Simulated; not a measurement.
HfC under changes of volume

One of the cells (12.568 Å³/atom); the others are scaled copies at fixed shape and fractional positions:

```
Hf C
1.0
     0.00000    2.32500    2.32500
     2.32500    0.00000    2.32500
     2.32500    2.32500    0.00000
Hf C
1 1
Direct
  0.50000 0.50000 0.50000
  0.00000 0.00000 0.00000
```

```yaml
Program: an electronic-structure code
Functional: r2SCAN
Potentials_or_basis: all-electron LAPW, scalar-relativistic
Cutoff: 303 eV (chosen from the basis error)
Basis_error_allowed: 0.001 eV/atom
k_mesh: 10 × 10 × 10
Occupations: fermi-dirac, width 0.05 eV
Spin: no spin polarisation
```

```tsv
volume (Å³/atom)	energy over the lowest point (meV/atom)	pressure (GPa)
11.814	?	?
12.065	11.77	9.2
12.317	1.74	3.7
12.568	0.00	-1.4
12.819	5.78	-5.9
13.071	18.38	-10.1
13.322	37.14	-13.8
```

Problem. What does the run at 11.814 Å³/atom give?

Solution. Energy over the lowest point 30.96 meV/atom; pressure 15.3 GPa.

Worked out: A Birch-Murnaghan fit of order 3 (a polynomial in V^(-2/3)) to the other rows has its minimum at 12.50 Å³/atom with B0 = V·E''(V) = 244 GPa and B' = 3.8. It gives 30.88 meV/atom at 11.814 Å³/atom, against the run's 30.96, and -dE/dV = 15.3 GPa, against 15.3.

Energies are extrapolated to zero smearing.

Run times: 7 timed runs behind this (r2SCAN single point; inputs of 2 atoms) needed 28 to 47 s of wall time each (median 33 s), on one thread of AMD EPYC 7571. Launch command: `dft run input.yaml --threads 1 --pin off --max-ram 3072MiB --backend cpu --events-out ev --progress --plain --runs-dir out`. The hosts were shared, so the times are rough. The program was a development build.
